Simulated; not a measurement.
# CH₅BN₂: single points with varied inputs, part 2 of 2

Gaussian basis; the settings change from run to run.

**7. wB97X-V/6-31++G****

The input, in.yaml:

```yaml
crystal:
  periodic: [false, false, false]
  atoms:
    - {symbol: N, position_ang: [0.017043, 1.277105, -1.640298]}
    - {symbol: C, position_ang: [-0.198003, 0.789183, -0.484017]}
    - {symbol: B, position_ang: [0.361377, -0.626919, -0.092834]}
    - {symbol: N, position_ang: [0.102559, -1.123681, 1.177059]}
    - {symbol: H, position_ang: [-0.410193, 2.200616, -1.739968]}
    - {symbol: H, position_ang: [-0.782759, 1.353820, 0.265381]}
    - {symbol: H, position_ang: [0.999865, -1.274869, -0.866380]}
    - {symbol: H, position_ang: [0.428264, -2.020139, 1.494806]}
    - {symbol: H, position_ang: [-0.429652, -0.621415, 1.869149]}
basis:
  gaussian: {orbitals: "6-31++G**"}
hamiltonian: {xc: {name: wB97X-V}}
output: {forces: true}
```

The run is started by

```bash
$ dft run in.yaml --threads 2 --pin off --events-out ev --progress --plain --max-ram 4352MiB
```

Output, cut to the lines that bear on the results:

```text
Functional definition: wB97X-V
  name "wB97X-V"
  cite "Mardirossian & Head-Gordon, Phys. Chem. Chem. Phys. 16, 9904 (2014) doi:10.1039/C3CP54374A"
  cite "Becke, J. Chem. Phys. 107, 8554 (1997) doi:10.1063/1.475007"
  cite "Vydrov & Van Voorhis, J. Chem. Phys. 133, 244103 (2010) doi:10.1063/1.3521275"
[...]
      + integral(e_c_pw_opposite_spin*poly(b97_u_opposite, cos0, cos1)) + vv10(b, c)
970 factors; integrals over basis functions are off by at most 7.5e-4 eV
266 factors; integrals over basis functions are off by at most 1.7e-5 eV
[...]
mean field -4774.08677251 eV, -175.4444528976 hartree, gradient 1.9e-5 eV, S^2 0.000000; 0 other end points of the search recorded, 0 dependent functions left out
[...]
reference -4774.08676855 eV, -175.4444527519 hartree; 15, 15 occupied and 91, 91 virtual orbitals, 970 factors
Total energy: -4774.08676855 eV, -175.4444527519 hartree
Atom 0 at     0.017043     1.277105    -1.640298 Å, force     0.150616     0.150766    -0.567761 eV/Å
Atom 1 at    -0.198003     0.789183    -0.484017 Å, force    -0.185307     0.019518     0.439172 eV/Å
Atom 2 at     0.361377    -0.626919    -0.092834 Å, force     0.184213    -0.106320    -0.324920 eV/Å
Atom 3 at     0.102559    -1.123681     1.177059 Å, force    -0.065332    -0.097219     0.285256 eV/Å
Atom 4 at    -0.410193     2.200616    -1.739968 Å, force    -0.045958     0.095621    -0.005593 eV/Å
Atom 5 at    -0.782759     1.353820     0.265381 Å, force    -0.050393     0.065022     0.043431 eV/Å
Atom 6 at     0.999865    -1.274869    -0.866380 Å, force     0.045484    -0.044341    -0.057503 eV/Å
Atom 7 at     0.428264    -2.020139     1.494806 Å, force     0.062536    -0.165060     0.052288 eV/Å
Atom 8 at    -0.429652    -0.621415     1.869149 Å, force    -0.095860     0.082011     0.135630 eV/Å
Dipole moment:    -0.274543    -0.006729     0.693761 e Å
```

It took 6.5 s on 2 threads of Arm Neoverse V1, shared host.

Largest force 0.606 eV/Å, dipole 3.58 D.

**8. HSE06/cc-pVTZ-DK**

Set apart from the defaults: D3(BJ) dispersion, the search for lower states set to full.

Changes to in.yaml since step 7:

```diff
@@ -13,4 +13,5 @@
 basis:
-  gaussian: {orbitals: "6-31++G**"}
-hamiltonian: {xc: {name: wB97X-V}}
+  gaussian: {orbitals: cc-pVTZ-DK}
+hamiltonian: {xc: {name: HSE06}, dispersion: d3bj}
+scf: {lower_state_search: full}
 output: {forces: true}
```

Launched as before.

Output, cut to the lines that bear on the results:

```text
Functional definition: HSE06
  name "HSE06"
  cite "Heyd, Scuseria & Ernzerhof, J. Chem. Phys. 118, 8207 (2003) doi:10.1063/1.1564060"
  cite "Krukau, Vydrov, Izmaylov & Scuseria, J. Chem. Phys. 125, 224106 (2006) doi:10.1063/1.2404663"
  cite "Heyd & Scuseria, J. Chem. Phys. 120, 7274 (2004) doi:10.1063/1.1668634"
  cite "Ernzerhof & Perdew, J. Chem. Phys. 109, 3313 (1998) doi:10.1063/1.476928"
  cite "Perdew, Burke & Ernzerhof, Phys. Rev. Lett. 77, 3865 (1996) doi:10.1103/PhysRevLett.77.3865"
  parent pbe
[...]
  # The whole range is PBE's own exchange, as in plane waves. The composition of these papers is wPBEh.
[...]
1043 factors; their error is unknown
96 factors; integrals over basis functions are off by at most 5.0e-7 eV
[...]
Total energy: -4773.08733942 eV, -175.4077244090 hartree
Relativity: scalar
Atom 0 at     0.017043     1.277105    -1.640298 Å, force     0.024775     0.003238    -0.065729 eV/Å
Atom 1 at    -0.198003     0.789183    -0.484017 Å, force    -0.024155     0.016090     0.039529 eV/Å
Atom 2 at     0.361377    -0.626919    -0.092834 Å, force     0.001175     0.012526    -0.018762 eV/Å
Atom 3 at     0.102559    -1.123681     1.177059 Å, force     0.002592    -0.025812     0.026179 eV/Å
Atom 4 at    -0.410193     2.200616    -1.739968 Å, force    -0.002604    -0.017965     0.029619 eV/Å
Atom 5 at    -0.782759     1.353820     0.265381 Å, force     0.005816    -0.010371    -0.001898 eV/Å
Atom 6 at     0.999865    -1.274869    -0.866380 Å, force    -0.010712     0.007658     0.016809 eV/Å
Atom 7 at     0.428264    -2.020139     1.494806 Å, force    -0.010738     0.025888    -0.005802 eV/Å
Atom 8 at    -0.429652    -0.621415     1.869149 Å, force     0.013849    -0.011251    -0.019945 eV/Å
Dipole moment:    -0.252903    -0.032546     0.672162 e Å
```

It took 4.1 s on 2 threads of Arm Neoverse V1, shared host; peak memory 0.4 GiB.

Largest force 0.070 eV/Å, dipole 3.45 D.

**9. B3LYP5/aug-cc-pVTZ**

Options: multiplicity 3.

Changes to in.yaml since step 8:

```diff
@@ -13,5 +13,5 @@
 basis:
-  gaussian: {orbitals: cc-pVTZ-DK}
-hamiltonian: {xc: {name: HSE06}, dispersion: d3bj}
-scf: {lower_state_search: full}
+  gaussian: {orbitals: aug-cc-pVTZ}
+magnetization: {spin_polarized: true, initial_magnetization: 2}
+hamiltonian: {xc: {name: B3LYP5}}
 output: {forces: true}
```

The command is unchanged.

Output, cut to the lines that bear on the results:

```text
Functional definition: B3LYP5
  name "B3LYP5"
  cite "Stephens, Devlin, Chabalowski & Frisch, J. Phys. Chem. 98, 11623 (1994) doi:10.1021/j100096a001"
  cite "Becke, Phys. Rev. A 38, 3098 (1988) doi:10.1103/PhysRevA.38.3098"
  cite "Lee, Yang & Parr, Phys. Rev. B 37, 785 (1988) doi:10.1103/PhysRevB.37.785"
  cite "Vosko, Wilk & Nusair, Can. J. Phys. 58, 1200 (1980) doi:10.1139/p80-159"
[...]
1162 factors; their error is unknown
[...]
mean field -4770.95460851 eV, -175.3293479937 hartree, gradient 5.6e-5 eV, S^2 2.007515; 2 other end points of the search recorded, 0 dependent functions left out
[...]
reference -4770.95490138 eV, -175.3293587562 hartree; 16, 14 occupied and 283, 285 virtual orbitals, 1162 factors
Total energy: -4770.95490138 eV, -175.3293587562 hartree
Atom 0 at     0.017043     1.277105    -1.640298 Å, force    -1.461409     2.896556    -0.002893 eV/Å
Atom 1 at    -0.198003     0.789183    -0.484017 Å, force     1.136467    -3.358392     1.405159 eV/Å
Atom 2 at     0.361377    -0.626919    -0.092834 Å, force    -0.309833     0.871995    -0.325950 eV/Å
Atom 3 at     0.102559    -1.123681     1.177059 Å, force    -0.170469    -0.481757     1.032912 eV/Å
Atom 4 at    -0.410193     2.200616    -1.739968 Å, force     0.700953     0.012438    -1.772235 eV/Å
Atom 5 at    -0.782759     1.353820     0.265381 Å, force     0.140753    -0.043242    -0.297989 eV/Å
Atom 6 at     0.999865    -1.274869    -0.866380 Å, force    -0.069596     0.170834    -0.043571 eV/Å
Atom 7 at     0.428264    -2.020139     1.494806 Å, force    -0.018755     0.040498    -0.002794 eV/Å
Atom 8 at    -0.429652    -0.621415     1.869149 Å, force     0.051889    -0.108930     0.007361 eV/Å
Dipole moment:    -0.246325     0.246349     0.302746 e Å
```

Run time: 25 s. Hardware: 2 threads of Arm Neoverse V1, shared host; peak memory 1 GiB.

Largest force 3.814 eV/Å, dipole 2.22 D, ⟨S²⟩ 2.008.

**10. wPBEh/def2-TZVPP**

Options: a point charge of -1.00 e beside it, relativity set to none.

Changes to in.yaml since step 9:

```diff
@@ -13,5 +13,4 @@
 basis:
-  gaussian: {orbitals: aug-cc-pVTZ}
-magnetization: {spin_polarized: true, initial_magnetization: 2}
-hamiltonian: {xc: {name: B3LYP5}}
+  gaussian: {orbitals: def2-TZVPP, point_charges: [{charge: -1.00, position_ang: [4.857, -0.847, 0.349]}]}
+hamiltonian: {xc: {name: wPBEh}, pseudopotentials: {relativity: none}}
 output: {forces: true}
```

The command is unchanged.

Output, cut to the lines that bear on the results:

```text
Functional definition: wPBEh
  name "wPBEh"
  cite "Heyd, Scuseria & Ernzerhof, J. Chem. Phys. 118, 8207 (2003) doi:10.1063/1.1564060"
  cite "Krukau, Vydrov, Izmaylov & Scuseria, J. Chem. Phys. 125, 224106 (2006) doi:10.1063/1.2404663"
  cite "Heyd & Scuseria, J. Chem. Phys. 120, 7274 (2004) doi:10.1063/1.1668634"
  cite "Ernzerhof & Perdew, J. Chem. Phys. 109, 3313 (1998) doi:10.1063/1.476928"
  cite "Perdew, Burke & Ernzerhof, Phys. Rev. Lett. 77, 3865 (1996) doi:10.1103/PhysRevLett.77.3865"
  parent pbe
[...]
954 factors; their error is unknown
98 factors; integrals over basis functions are off by at most 5.3e-7 eV
[...]
mean field -4771.66745573 eV, -175.3555446458 hartree, gradient 1.9e-5 eV, S^2 0.000000; 0 other end points of the search recorded, 0 dependent functions left out
[...]
reference -4771.66749458 eV, -175.3555460736 hartree; 15, 15 occupied and 179, 179 virtual orbitals, 954 factors
Total energy: -4771.66749458 eV, -175.3555460736 hartree
Atom 0 at     0.017043     1.277105    -1.640298 Å, force    -0.161371     0.063957    -0.055597 eV/Å
Atom 1 at    -0.198003     0.789183    -0.484017 Å, force     0.006673    -0.029982    -0.041306 eV/Å
Atom 2 at     0.361377    -0.626919    -0.092834 Å, force     0.327799    -0.147770    -0.075165 eV/Å
Atom 3 at     0.102559    -1.123681     1.177059 Å, force    -0.311391    -0.060861     0.063797 eV/Å
Atom 4 at    -0.410193     2.200616    -1.739968 Å, force     0.039144    -0.004935     0.042189 eV/Å
Atom 5 at    -0.782759     1.353820     0.265381 Å, force     0.007504     0.050247     0.020362 eV/Å
Atom 6 at     0.999865    -1.274869    -0.866380 Å, force    -0.128258     0.052645     0.038879 eV/Å
Atom 7 at     0.428264    -2.020139     1.494806 Å, force     0.134526     0.107083    -0.033745 eV/Å
Atom 8 at    -0.429652    -0.621415     1.869149 Å, force     0.101292    -0.004003    -0.022597 eV/Å
Dipole moment:    -0.074517    -0.088155     0.691061 e Å
```

Wall time 3.7 s (2 threads of Arm Neoverse V1, shared host); peak memory 0.36 GiB.

Largest force 0.367 eV/Å, dipole 3.37 D.

**11. The runs in one table**

| level | charge | multiplicity | geometry | functions | energy (eV) | time |
| --- | --- | --- | --- | --- | --- | --- |
| RPBE/def2-SVP | 0 | 3 | relaxed, point charge | 81 | -4770.781 | 3 s |
| revPBE0/aug-cc-pVDZ | 0 | 1 | shaken | 137 | -4775.994 | 3.1 s |
| wB97X/ANO-RCC-VTZP | 1 | 2 | relaxed | 190 | -4768.472 | 54 s |
| SVWN5/def2-mTZVPP | 0 | 1 | relaxed | 111 | -4734.518 | 1 s |
| SPW92/6-31++G** | 0 | 1 | relaxed | 106 | -4732.899 | 1.4 s |
| wB97X-V/6-31++G** | 0 | 1 | relaxed | 106 | -4774.087 | 6.5 s |
| HSE06/cc-pVTZ-DK | 0 | 1 | relaxed | 190 | -4773.087 | 4.1 s |
| B3LYP5/aug-cc-pVTZ | 0 | 3 | relaxed | 299 | -4770.955 | 25 s |
| wPBEh/def2-TZVPP | 0 | 1 | relaxed, point charge | 194 | -4771.667 | 3.7 s |

**12. What came out**

The summary covers parts 1 to 2.

```
                                         quantity                     value
                                             runs                         9
                                         quickest    SVWN5/def2-mTZVPP, 1 s
                                          slowest  wB97X/ANO-RCC-VTZP, 54 s
spread of total energies, same state and geometry                   41.2 eV
                  dipole, same state and geometry            3.45 to 3.60 D
```

**Reading.** Run time spans a factor of 54, from SVWN5/def2-mTZVPP to wB97X/ANO-RCC-VTZP. The jobs differ in tasks and options as well as level. The totals spread over 41 eV; they can't be compared across methods or bases. At the PBE0-D4/def2-TZVP geometry and in the same state, runs without warnings or point charges leave forces up to 0.75 eV/Å (SVWN5/def2-mTZVPP), against 1.5 eV/Å where the atoms were moved. At that geometry and state the dipole changes by 4 % between the lowest and highest value.
